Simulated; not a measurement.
# ZrN2 (triplet): SPW92, PBE, r2SCAN, PBE0, B3LYP, wB97M-V over vertical spin and charge gaps, def2-SVP

How well do these functionals follow the top wave-function level for ZrN2 (triplet) over vertical spin and charge gaps?

Program: an electronic-structure code, Gaussian basis. Level of theory: def2-SVP, all electrons in the functionals. These are calculated values, not measurements.

To be run: SPW92, PBE, r2SCAN, PBE0, B3LYP, wB97M-V, at charge 0, triplet; charge 0, singlet; charge 0, quintet; charge 1, doublet; charge 1, quartet (not every functional at every point).

14 further runs of the same task are left out: 10 for a known fault of the program, 4 set aside as unsound or not needed.

## 1. What is computed

The geometry is a PBE0/def2-TZVP stationary point (not a proven minimum). No spin-orbit coupling is included. Elements past krypton take def2 core potentials.

3 atoms, charge 0, spin multiplicity 3.

Atoms are counted from 1 here; the program's logs count them from 0.

Bond lengths: Zr1–N2 1.796 Å, Zr1–N3 1.796 Å. Angles: N2–Zr1–N3 106.5°.

Coordinates:

```xyz
3
charge 0, multiplicity 3
Zr    0.0000   -0.2525    0.0000
N     0.0000    0.8223   -1.4388
N     0.0000    0.8223    1.4388
```

No dispersion term is added; wB97M-V holds VV10 nonlocal correlation. B3LYP takes the VWN-RPA correlation.

The geometry shown and the zero of energy belong to the point charge 0, triplet. The yardstick, UCCSD(T), and other wave-function levels (R restricted, U unrestricted, valence and pair active spaces) come from earlier runs.

## 2. SPW92, charge 0, triplet

Input file in.yaml:

```yaml
crystal:
  periodic: [false, false, false]
  atoms:
    - {symbol: Zr, position_ang: [0.000000, -0.252502, 0.000000]}
    - {symbol: N, position_ang: [0.000000, 0.822259, -1.438783]}
    - {symbol: N, position_ang: [0.000000, 0.822259, 1.438783]}
basis:
  gaussian: {orbitals: def2-SVP}
magnetization: {spin_polarized: true, initial_magnetization: 2}
hamiltonian: {xc: {name: SPW92}}
```

Command:

```console
$ dft run in.yaml --threads 1 --pin off --events-out ev --progress --plain --max-ram 4096MiB --backend cpu
```

Standard output, cut to the lines that bear on the results:

```text
Functional definition: SPW92
  name "SPW92"
  cite "Dirac, Proc. Camb. Phil. Soc. 26, 376 (1930) doi:10.1017/S0305004100016108"
  cite "Slater, Phys. Rev. 81, 385 (1951) doi:10.1103/PhysRev.81.385"
  cite "Perdew & Wang, Phys. Rev. B 45, 13244 (1992) doi:10.1103/PhysRevB.45.13244"
[...]
622 factors; their error is unknown
[...]
mean field -4226.01975133 eV, -155.3033613624 hartree, gradient 2.4e-5 eV, S^2 2.028677; 15 other end points of the search recorded, 0 dependent functions left out
reference -4226.01979428 eV, -155.3033629406 hartree; 14, 12 occupied and 45, 47 virtual orbitals, 622 factors
Total energy: -4226.01979428 eV, -155.3033629406 hartree
```

Run time: 6 s. Hardware: 1 thread of AMD EPYC 7R13, shared host.

From the report: ⟨S²⟩ of the determinant 2.029 (pure triplet: 2.00).

## 3. SPW92, charge 0, singlet

in.yaml, as its differences from that of step 2:

```diff
@@ -8,3 +8,3 @@
   gaussian: {orbitals: def2-SVP}
-magnetization: {spin_polarized: true, initial_magnetization: 2}
+magnetization: {spin_polarized: true, initial_magnetization: 0}
 hamiltonian: {xc: {name: SPW92}}
```

The command is unchanged.

Standard output, cut to the lines that bear on the results:

```text
Functional definition: SPW92
  name "SPW92"
  cite "Dirac, Proc. Camb. Phil. Soc. 26, 376 (1930) doi:10.1017/S0305004100016108"
  cite "Slater, Phys. Rev. 81, 385 (1951) doi:10.1103/PhysRev.81.385"
  cite "Perdew & Wang, Phys. Rev. B 45, 13244 (1992) doi:10.1103/PhysRevB.45.13244"
[...]
622 factors; their error is unknown
[...]
mean field -4226.02443628 eV, -155.3035335309 hartree, gradient 1.9e-5 eV, S^2 0.493485; 18 other end points of the search recorded, 0 dependent functions left out
reference -4226.02447792 eV, -155.3035350611 hartree; 13, 13 occupied and 46, 46 virtual orbitals, 622 factors
Total energy: -4226.02447792 eV, -155.3035350611 hartree
```

Run time: 6.5 s. Hardware: 1 thread of AMD EPYC 7R13, shared host.

From the report: ⟨S²⟩ of the determinant 0.493 (pure singlet: 0.00).

From charge 0, triplet: -0.005 eV.

## 4. PBE, charge 0, triplet

in.yaml, as its differences from that of step 3:

```diff
@@ -8,3 +8,4 @@
   gaussian: {orbitals: def2-SVP}
-magnetization: {spin_polarized: true, initial_magnetization: 0}
-hamiltonian: {xc: {name: SPW92}}
+magnetization: {spin_polarized: true, initial_magnetization: 2}
+hamiltonian: {xc: {name: PBE}}
+output: {orbitals: {seedname: orbitals}}
```

Launched as before.

Standard output, cut to the lines that bear on the results:

```text
Functional definition: PBE
  name "PBE"
  cite "Perdew, Burke & Ernzerhof, Phys. Rev. Lett. 77, 3865 (1996) doi:10.1103/PhysRevLett.77.3865"
  parent pbe
[...]
622 factors; their error is unknown
[...]
mean field -4250.20555324 eV, -156.1921731888 hartree, gradient 4.9e-5 eV, S^2 2.029967; 15 other end points of the search recorded, 0 dependent functions left out
reference -4250.20559803 eV, -156.1921748346 hartree; 14, 12 occupied and 45, 47 virtual orbitals, 622 factors
Total energy: -4250.20559803 eV, -156.1921748346 hartree
```

Wall time 15 s (1 thread of AMD EPYC 7R13, shared host).

From the report: ⟨S²⟩ of the determinant 2.030 (pure triplet: 2.00).

## 5. PBE, charge 0, singlet

in.yaml, as its differences from that of step 4:

```diff
@@ -8,3 +8,3 @@
   gaussian: {orbitals: def2-SVP}
-magnetization: {spin_polarized: true, initial_magnetization: 2}
+magnetization: {spin_polarized: true, initial_magnetization: 0}
 hamiltonian: {xc: {name: PBE}}
```

Same command.

Standard output, cut to the lines that bear on the results:

```text
Functional definition: PBE
  name "PBE"
  cite "Perdew, Burke & Ernzerhof, Phys. Rev. Lett. 77, 3865 (1996) doi:10.1103/PhysRevLett.77.3865"
  parent pbe
[...]
622 factors; their error is unknown
[...]
mean field -4250.24412675 eV, -156.1935907393 hartree, gradient 2.3e-5 eV, S^2 0.648769; 20 other end points of the search recorded, 0 dependent functions left out
reference -4250.24417044 eV, -156.1935923445 hartree; 13, 13 occupied and 46, 46 virtual orbitals, 622 factors
Total energy: -4250.24417044 eV, -156.1935923445 hartree
```

It took 19 s on 1 thread of AMD EPYC 7R13, shared host.

From the report: ⟨S²⟩ of the determinant 0.649 (pure singlet: 0.00). The determinant is far from a pure spin state, so its energy mixes those of several spin states (harmless only where they are near-degenerate, as at dissociation).

From charge 0, triplet: -0.039 eV.

## 6. PBE, charge 0, quintet

in.yaml, as its differences from that of step 5:

```diff
@@ -8,3 +8,3 @@
   gaussian: {orbitals: def2-SVP}
-magnetization: {spin_polarized: true, initial_magnetization: 0}
+magnetization: {spin_polarized: true, initial_magnetization: 4}
 hamiltonian: {xc: {name: PBE}}
```

Launched as before.

Standard output, cut to the lines that bear on the results:

```text
Functional definition: PBE
  name "PBE"
  cite "Perdew, Burke & Ernzerhof, Phys. Rev. Lett. 77, 3865 (1996) doi:10.1103/PhysRevLett.77.3865"
  parent pbe
[...]
622 factors; their error is unknown
[...]
mean field -4248.07622732 eV, -156.1139219044 hartree, gradient 5.2e-7 eV, S^2 6.029551; 20 other end points of the search recorded, 0 dependent functions left out
reference -4248.07627513 eV, -156.1139236616 hartree; 15, 11 occupied and 44, 48 virtual orbitals, 622 factors
Total energy: -4248.07627513 eV, -156.1139236616 hartree
```

It took 16 s on 1 thread of AMD EPYC 7R13, shared host.

From the report: ⟨S²⟩ of the determinant 6.030 (pure quintet: 6.00).

From charge 0, triplet: +2.129 eV.

## 7. PBE, charge 1, doublet

in.yaml, as its differences from that of step 6:

```diff
@@ -8,3 +8,4 @@
   gaussian: {orbitals: def2-SVP}
-magnetization: {spin_polarized: true, initial_magnetization: 4}
+total_charge: 1
+magnetization: {spin_polarized: true, initial_magnetization: 1}
 hamiltonian: {xc: {name: PBE}}
```

Launched as before.

Standard output, cut to the lines that bear on the results:

```text
Functional definition: PBE
  name "PBE"
  cite "Perdew, Burke & Ernzerhof, Phys. Rev. Lett. 77, 3865 (1996) doi:10.1103/PhysRevLett.77.3865"
  parent pbe
[...]
622 factors; their error is unknown
[...]
mean field -4241.49549654 eV, -155.8720845088 hartree, gradient 3.7e-6 eV, S^2 0.973915; 28 other end points of the search recorded, 0 dependent functions left out
reference -4241.49556563 eV, -155.8720870478 hartree; 13, 12 occupied and 46, 47 virtual orbitals, 622 factors
Total energy: -4241.49556563 eV, -155.8720870478 hartree
```

Run time: 35 s. Hardware: 1 thread of AMD EPYC 7R13, shared host.

From the report: ⟨S²⟩ of the determinant 0.974 (pure doublet: 0.75).

From charge 0, triplet: +8.710 eV.

## 8. PBE, charge 1, quartet

in.yaml, as its differences from that of step 7:

```diff
@@ -9,3 +9,3 @@
 total_charge: 1
-magnetization: {spin_polarized: true, initial_magnetization: 1}
+magnetization: {spin_polarized: true, initial_magnetization: 3}
 hamiltonian: {xc: {name: PBE}}
```

The command is unchanged.

Standard output, cut to the lines that bear on the results:

```text
Functional definition: PBE
  name "PBE"
  cite "Perdew, Burke & Ernzerhof, Phys. Rev. Lett. 77, 3865 (1996) doi:10.1103/PhysRevLett.77.3865"
  parent pbe
[...]
622 factors; their error is unknown
[...]
mean field -4241.32294325 eV, -155.8657432926 hartree, gradient 4.5e-6 eV, S^2 3.792336; 22 other end points of the search recorded, 0 dependent functions left out
reference -4241.32301583 eV, -155.8657459598 hartree; 14, 11 occupied and 45, 48 virtual orbitals, 622 factors
Total energy: -4241.32301583 eV, -155.8657459598 hartree
```

Run time: 19 s. Hardware: 1 thread of AMD EPYC 7R13, shared host.

From the report: ⟨S²⟩ of the determinant 3.792 (pure quartet: 3.75).

From charge 0, triplet: +8.883 eV.

## 9. r2SCAN, charge 0, triplet

in.yaml, as its differences from that of step 8:

```diff
@@ -8,5 +8,3 @@
   gaussian: {orbitals: def2-SVP}
-total_charge: 1
-magnetization: {spin_polarized: true, initial_magnetization: 3}
-hamiltonian: {xc: {name: PBE}}
-output: {orbitals: {seedname: orbitals}}
+magnetization: {spin_polarized: true, initial_magnetization: 2}
+hamiltonian: {xc: {name: r2SCAN}}
```

Same command.

Standard output, cut to the lines that bear on the results:

```text
Functional definition: r2SCAN
  name "r2SCAN"
  cite "Furness, Kaplan, Ning, Perdew & Sun, J. Phys. Chem. Lett. 11, 8208 (2020) doi:10.1021/acs.jpclett.0c02405"
  cite "Furness, Kaplan, Ning, Perdew & Sun, J. Phys. Chem. Lett. 11, 9248 (2020) doi:10.1021/acs.jpclett.0c03077"
  parent r2scan
[...]
622 factors; their error is unknown
[...]
mean field -4251.80407709 eV, -156.2509178567 hartree, gradient 1.0e-5 eV, S^2 2.066551; 9 other end points of the search recorded, 0 dependent functions left out
reference -4251.80412466 eV, -156.2509196049 hartree; 14, 12 occupied and 45, 47 virtual orbitals, 622 factors
Total energy: -4251.80412466 eV, -156.2509196049 hartree
```

Run time: 17 s. Hardware: 1 thread of AMD EPYC 7R13, shared host.

From the report: ⟨S²⟩ of the determinant 2.067 (pure triplet: 2.00).

## 10. r2SCAN, charge 0, singlet

in.yaml, as its differences from that of step 9:

```diff
@@ -8,3 +8,3 @@
   gaussian: {orbitals: def2-SVP}
-magnetization: {spin_polarized: true, initial_magnetization: 2}
+magnetization: {spin_polarized: true, initial_magnetization: 0}
 hamiltonian: {xc: {name: r2SCAN}}
```

Launched as before.

Standard output, cut to the lines that bear on the results:

```text
Functional definition: r2SCAN
  name "r2SCAN"
  cite "Furness, Kaplan, Ning, Perdew & Sun, J. Phys. Chem. Lett. 11, 8208 (2020) doi:10.1021/acs.jpclett.0c02405"
  cite "Furness, Kaplan, Ning, Perdew & Sun, J. Phys. Chem. Lett. 11, 9248 (2020) doi:10.1021/acs.jpclett.0c03077"
  parent r2scan
[...]
622 factors; their error is unknown
[...]
mean field -4251.79698545 eV, -156.2506572438 hartree, gradient 2.4e-5 eV, S^2 0.790998; 19 other end points of the search recorded, 0 dependent functions left out
reference -4251.79703243 eV, -156.2506589702 hartree; 13, 13 occupied and 46, 46 virtual orbitals, 622 factors
Total energy: -4251.79703243 eV, -156.2506589702 hartree
```

Run time: 43 s. Hardware: 1 thread of AMD EPYC 7R13, shared host.

From the report: ⟨S²⟩ of the determinant 0.791 (pure singlet: 0.00). The determinant is far from a pure spin state, so its energy mixes those of several spin states (harmless only where they are near-degenerate, as at dissociation).

From charge 0, triplet: +0.007 eV.

## 11. r2SCAN, charge 0, quintet

in.yaml, as its differences from that of step 10:

```diff
@@ -8,3 +8,3 @@
   gaussian: {orbitals: def2-SVP}
-magnetization: {spin_polarized: true, initial_magnetization: 0}
+magnetization: {spin_polarized: true, initial_magnetization: 4}
 hamiltonian: {xc: {name: r2SCAN}}
```

Same command.

Standard output, cut to the lines that bear on the results:

```text
Functional definition: r2SCAN
  name "r2SCAN"
  cite "Furness, Kaplan, Ning, Perdew & Sun, J. Phys. Chem. Lett. 11, 8208 (2020) doi:10.1021/acs.jpclett.0c02405"
  cite "Furness, Kaplan, Ning, Perdew & Sun, J. Phys. Chem. Lett. 11, 9248 (2020) doi:10.1021/acs.jpclett.0c03077"
  parent r2scan
[...]
622 factors; their error is unknown
[...]
mean field -4249.84129923 eV, -156.1787871009 hartree, gradient 1.1e-6 eV, S^2 6.040813; 13 other end points of the search recorded, 0 dependent functions left out
reference -4249.84134131 eV, -156.1787886472 hartree; 15, 11 occupied and 44, 48 virtual orbitals, 622 factors
Total energy: -4249.84134131 eV, -156.1787886472 hartree
```

Run time: 51 s. Hardware: 1 thread of AMD EPYC 7R13, shared host.

From the report: ⟨S²⟩ of the determinant 6.041 (pure quintet: 6.00).

From charge 0, triplet: +1.963 eV.

## 12. r2SCAN, charge 1, doublet

in.yaml, as its differences from that of step 11:

```diff
@@ -8,3 +8,4 @@
   gaussian: {orbitals: def2-SVP}
-magnetization: {spin_polarized: true, initial_magnetization: 4}
+total_charge: 1
+magnetization: {spin_polarized: true, initial_magnetization: 1}
 hamiltonian: {xc: {name: r2SCAN}}
```

Same command.

Standard output, cut to the lines that bear on the results:

```text
Functional definition: r2SCAN
  name "r2SCAN"
  cite "Furness, Kaplan, Ning, Perdew & Sun, J. Phys. Chem. Lett. 11, 8208 (2020) doi:10.1021/acs.jpclett.0c02405"
  cite "Furness, Kaplan, Ning, Perdew & Sun, J. Phys. Chem. Lett. 11, 9248 (2020) doi:10.1021/acs.jpclett.0c03077"
  parent r2scan
[...]
622 factors; their error is unknown
[...]
mean field -4243.17037885 eV, -155.9336352985 hartree, gradient 2.7e-6 eV, S^2 1.517405; 38 other end points of the search recorded, 0 dependent functions left out
reference -4243.17042345 eV, -155.9336369377 hartree; 13, 12 occupied and 46, 47 virtual orbitals, 622 factors
Total energy: -4243.17042345 eV, -155.9336369377 hartree
```

Wall time 96 s (1 thread of AMD EPYC 7R13, shared host).

From the report: ⟨S²⟩ of the determinant 1.517 (pure doublet: 0.75). The determinant is far from a pure spin state, so its energy mixes those of several spin states (harmless only where they are near-degenerate, as at dissociation).

From charge 0, triplet: +8.634 eV.

## 13. r2SCAN, charge 1, quartet

in.yaml, as its differences from that of step 12:

```diff
@@ -9,3 +9,3 @@
 total_charge: 1
-magnetization: {spin_polarized: true, initial_magnetization: 1}
+magnetization: {spin_polarized: true, initial_magnetization: 3}
 hamiltonian: {xc: {name: r2SCAN}}
```

The command is unchanged.

Standard output, cut to the lines that bear on the results:

```text
Functional definition: r2SCAN
  name "r2SCAN"
  cite "Furness, Kaplan, Ning, Perdew & Sun, J. Phys. Chem. Lett. 11, 8208 (2020) doi:10.1021/acs.jpclett.0c02405"
  cite "Furness, Kaplan, Ning, Perdew & Sun, J. Phys. Chem. Lett. 11, 9248 (2020) doi:10.1021/acs.jpclett.0c03077"
  parent r2scan
[...]
622 factors; their error is unknown
[...]
mean field -4243.22285853 eV, -155.9355638913 hartree, gradient 7.9e-6 eV, S^2 3.830136; 18 other end points of the search recorded, 0 dependent functions left out
reference -4243.22290034 eV, -155.9355654278 hartree; 14, 11 occupied and 45, 48 virtual orbitals, 622 factors
Total energy: -4243.22290034 eV, -155.9355654278 hartree
```

Wall time 46 s (1 thread of AMD EPYC 7R13, shared host).

From the report: ⟨S²⟩ of the determinant 3.830 (pure quartet: 3.75).

From charge 0, triplet: +8.581 eV.

(Part 1 of 3 ends here.)
